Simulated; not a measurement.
# Al3GaIr: one candidate of a structure search, part 2 of 2

Aim: relax a trial structure of Al3GaIr and see where it ends.

DFT PBE, scalar-relativistic, plane waves, PAW. Earlier steps stand in the parts before.

### 4 Spin check on a coarse mesh

input.yaml

```yaml
crystal:
  lattice:
    - [4.5988918394, 0.0, 0.0]
    - [0.0, 4.5988918394, 0.0]
    - [0.0, 0.0, 4.5988918394]
  atoms:
    - { symbol: Al, position: [0.0, 0.5, 0.5] }
    - { symbol: Al, position: [0.5, 0.0, 0.5] }
    - { symbol: Al, position: [0.5, 0.5, 0.0] }
    - { symbol: Ga, position: [0.5, 0.5, 0.5] }
    - { symbol: Ir, position: [0.0, 0.0, 0.0], spin: 1.0 }
basis:
  ecutwfc: 420
kpoints:
  mp_grid: { grid: [4, 4, 4] }
hamiltonian:
  xc: pbe
scf:
  occupations: { method: gaussian, width: 0.1 }
  lower_state_search: "off"
output:
  forces: true
  stress: true
  eigenvalues: true
  populations: true
magnetization:
  spin_polarized: true
```

Command:

```
> dft run input.yaml --threads 1 --pin off --max-ram 2560MiB --backend cpu --events-out ev --progress --plain --runs-dir out
```

The log of the run, cut to the lines that bear on the results:

```text
[...]
SCF converged after 18 iterations
Magnetization: 0.0000 μB (19.5000 up, 19.5000 down)
Absolute magnetization: 0.0000 μB (∫|ρ↑−ρ↓|, with the PAW one-centre terms)
Spin contamination: 0.0000 ħ² per cell (⟨S²⟩ above its minimum at these occupations)
Per-site moments (μB) at R_I (Å): [(3.2200338687732846e-7, 0.94852144187625), (3.220033867494106e-7, 0.94852144187625), (3.2200338699877916e-7, 0.94852144187625), (-1.807200574731494e-7, 0.94852144187625), (-3.136869540453491e-6, 1.3414118873030763)]
Free energy (F): -17326.308032 eV
[...]
E sigma→0 (E₀):  -17326.298260 eV
Entropy (-TS):   -0.019543 eV (-3.909 meV/atom)
Fermi energy:    8.743958 eV
[...]
--- Forces (eV/Å), atoms counted from 1 ---
  atom   1  Al     0.00000000    -0.00000000     0.00000000
  atom   2  Al    -0.00000000     0.00000000     0.00000000
  atom   3  Al    -0.00000000    -0.00000000     0.00000000
  atom   4  Ga     0.00000000     0.00000000    -0.00000000
  atom   5  Ir    -0.00000000     0.00000000    -0.00000000
[...]
--- Stress (GPa, compression-positive) ---
        0.168593       0.000000      -0.000000
        0.000000       0.168593      -0.000000
        0.000000      -0.000000       0.168593
  P = ⅓ Tr σ = 0.1686 GPa (1.686 kbar)
--- Band table (eV; the first three rows and the last of 20) ---
  k-point 0 ↑: bands = ["-81.9264", "-38.8116", "-38.8116", "-38.8116", "-6.9099", "-6.9099", "-6.7306", "-6.7306", "-6.7306", "-2.0327", "5.1521", "5.1521", "5.1521", "5.7804", "5.7893", "5.7893", "7.6902", "7.6902", "7.6902", "9.3754", "9.3754", "12.4242", "12.4242", "12.4242", "12.6743"]
[...]
--- Löwdin populations: 5 sites ---
  site symbol       q [e]    m [muB]
     0     Al      2.5832     0.0000
     1     Al      2.5832     0.0000
     2     Al      2.5832     0.0000
     3     Ga     13.9780    -0.0000
     4     Ir     17.0437    -0.0000
  spilling = 0.005865 (of n_electrons = 39.000000)
```

It took 3 s on 1 thread of Intel Xeon 6975P-C (Granite Rapids), shared host; peak memory 0.4 GiB.

Per atom:

| atom | Löwdin electrons |
| --- | --- |
| Al1 | 2.58 |
| Al2 | 2.58 |
| Al3 | 2.58 |
| Ga4 | 13.98 |
| Ir5 | 17.04 |

The Löwdin counts miss 0.23 of the 39 electrons, which the atomic orbitals do not span, so they are no charges.

The same cell is solved with trial moments on Ir. The largest site moment that stays is 0.00 μB and the cell's total 0.00 μB. The workflow keeps spin only above 0.25 μB on a site, so the next run goes without spin.

### 5 Final relaxation

The end of the coarse run is made exact in the group found at a tolerance of 0.06 Å and reduced to its primitive cell.

input.yaml

```yaml
crystal:
  lattice:
    - [4.5988918394, 0.0, 0.0]
    - [0.0, 4.5988918394, 0.0]
    - [0.0, 0.0, 4.5988918394]
  atoms:
    - { symbol: Al, position: [0.0, 0.5, 0.5] }
    - { symbol: Al, position: [0.5, 0.0, 0.5] }
    - { symbol: Al, position: [0.5, 0.5, 0.0] }
    - { symbol: Ga, position: [0.5, 0.5, 0.5] }
    - { symbol: Ir, position: [0.0, 0.0, 0.0] }
basis:
  ecutwfc: 420
kpoints:
  mp_grid: { grid: [8, 8, 8] }
hamiltonian:
  xc: pbe
scf:
  occupations: { method: gaussian, width: 0.1 }
output:
  forces: true
  stress: true
  eigenvalues: true
relax:
  adjacent_minimum: "off"
  f_tol: 0.01
  max_steps: 80
  cell: { stress_tol: 0.05 }
```

Command:

```
> dft run input.yaml --threads 1 --pin off --max-ram 2560MiB --backend cpu --events-out ev --progress --plain --runs-dir out
```

The log of the run, cut to the lines that bear on the results:

```text
Warning: RAYON_NUM_THREADS=1 ignored (pool sized by the plan → 1); use --threads N
[...]
[... 5 set-up lines as earlier in the session ...]
[...]
Crystal: 5 atoms, lattice volume = 97.266 Å³
Basis set: ecut = 420 eV, 1935 PW (Γ), exchange–correlation on 64×64×64 points (8 copies of the dense FFT grid, shifted against one another)
Bands: 25, of which v1, the nominal top of the filled ones, is band 20 counted from 1 (19 counted from 0)
[... 1 set-up line as earlier in the session ...]
Space group: Pm-3m (ITA 221), of the structure as read, at distance tolerance 4.6e-5 Å
k-points: 35 of 512
[...]
  P = ⅓ Tr σ = 0.0005 GPa (0.005 kbar)
--- Band table (eV; the first three rows and the last of 35) ---
[... band rows left out ...]
[...]
--- Relaxed structure (3 steps of the walk, 3 accepted, 1 SCFs on fresh bases) ---
  F+E_penalty+E_count = -17326.17365437 eV   max|allowed force component| = 1.930e-29 eV/Å   (the final SCF, on the basis selected at the relaxed cell)
  cell:  # Å, volume = 96.7287 Å³
    - [4.590413516724437, 1.925929944387236e-34, -3.209883240645393e-35]
    - [1.925929944387236e-34, 4.590413516724437, 0.0]
    - [-4.49383653690355e-34, 1.6049416203226965e-35, 4.590413516724437]
  atoms:
    - { symbol: Al, position: [-4.3623053009781716e-37, 0.49999999999999994, 0.49999999999999994] }
    - { symbol: Al, position: [0.49999999999999994, -2.7264408251793576e-39, 0.49999999999999994] }
    - { symbol: Al, position: [0.49999999999999994, 0.49999999999999994, 4.907593464262727e-38] }
    - { symbol: Ga, position: [0.49999999999999994, 0.49999999999999994, 0.49999999999999994] }
    - { symbol: Ir, position: [1.526806855816727e-36, 1.8812441617409463e-37, -8.724610604279782e-38] }
```

Wall time 9.9 s (1 thread of Intel Xeon 6975P-C (Granite Rapids), shared host); peak memory 0.43 GiB.

Relaxation path:

| step | E - E(step 1) (eV/cell) | largest force component (eV/Å) | pressure (GPa) | volume (Å³) |
| --- | --- | --- | --- | --- |
| 1 | 0.0000 | 0.0000 | -0.35 | 97.27 |
| 2 | -0.0006 | 0.0000 | -0.14 | 96.94 |
| 3 | -0.0007 | 0.0000 | 0.00 | 96.73 |
| 4 | -0.0006 | 0.0000 | 0.00 | 96.73 |

Step 1 is the start. Step 4 repeats the geometry before it on a plane-wave basis chosen anew for that cell, so its energy need not be comparable with the rows above.

|  | before | after | change |
| --- | --- | --- | --- |
| a (Å) | 4.599 | 4.590 | -0.2 % |
| b (Å) | 4.599 | 4.590 | -0.2 % |
| c (Å) | 4.599 | 4.590 | -0.2 % |
| volume (Å³/atom) | 19.45 | 19.35 | -0.6 % |
| shortest distance (Å) | 2.299 | 2.295 | -0.2 % |
| space group (0.01 Å) | Pm-3m | Pm-3m | same |

Forces and stress were held to the start's 48 operations: a distortion of lower symmetry was not tested.

### 6 Summary of results

The summary covers parts 1 to 2. Changes of volume or cell count from the first structure of part 1.

| quantity | value |
| --- | --- |
| symmetry at the end (tolerance 0.05 Å) | space group Pm-3m (No. 221) |
| conventional cell | a = 4.590 Å, b = 4.590 Å, c = 4.590 Å, α = 90.00°, β = 90.00°, γ = 90.00° |
| volume | 19.35 Å³/atom |
| energy over the elements | +0.94 eV/atom |
| gap on the mesh | none (metal) |

The space group Pm-3m (No. 221) is kept, and the volume per atom grows by 39.6 % from the first guess. With a positive formation energy it can't be a ground state. No finished test with a distortion of lower symmetry is shown, so the end may be a saddle point. The runs treat Ir without spin-orbit coupling. Other magnetic orders were not searched.
